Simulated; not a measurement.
Crystal: NbAu2.

```xyz
3
Lattice="4.6100 0.0000 0.0000 -2.3050 3.9924 0.0000 0.0000 0.0000 2.7200" Properties=species:S:1:pos:R:3 pbc="T T T"
Au    2.3050    1.3308    1.3600
Au    0.0000    2.6616    1.3600
Nb    0.0000    0.0000    0.0000
```

| Item | Value |
| --- | --- |
| Program | unnamed code |
| Task | relaxation of cell and atoms |
| Functional | r2SCAN |
| Potentials or basis | built-in PAW |
| Cutoff | 500 eV (not typed: the program's choice for these potentials) |
| k mesh | 7 × 7 × 10 |
| Occupations | fermi-dirac, width 0.05 eV |
| Spin | no spin polarisation |

At the start: volume 16.69 Å³/atom.

Question: How do energy, volume and symmetry change on relaxing?

Answer: It ends after 5 steps and the volume is 17.21 Å³/atom (+3.1 %); space group P6/mmm (No. 191, to 0.05 Å).

The path:
| step | energy change (eV) | largest force (eV/Å) | volume (Å³) |
| --- | --- | --- | --- |
| 1 | 0.0000 | 0.0000 | 50.06 |
| 2 | -0.0294 | 0.0000 | 51.86 |
| 3 | -0.0301 | 0.0000 | 51.64 |
| 4 | -0.0302 | 0.0000 | 51.62 |
| 5 | -0.0312 | 0.0000 | 51.62 |

Final structure:
```yaml
crystal:
  lattice:
    - [4.66428, 0.00000, 0.00000]
    - [-2.33214, 4.03939, 0.00000]
    - [0.00000, 0.00000, 2.73988]
  atoms:
    - { symbol: Au, position: [0.66667, 0.33333, 0.50000] }
    - { symbol: Au, position: [0.33333, 0.66667, 0.50000] }
    - { symbol: Nb, position: [0.00000, 0.00000, 0.00000] }
```

Caveat: the plane-wave basis is chosen anew once the cell has moved, so the energies of steps on either side of that aren't comparable; the PAW data sets come from PBE, with cores solved anew for the run's functional, which leaves a small shift of forces and pressure.

The r2SCAN cell relaxation behind this (3 atoms in its input) took 32 s on 2 threads of Arm Neoverse V1, with a peak memory of 0.51 GiB. Launch command: `dft run input.yaml --threads 2 --pin off --max-ram 5632MiB --backend cpu --events-out ev --progress --plain --runs-dir out`. The host was shared with other jobs. The program was a development build.
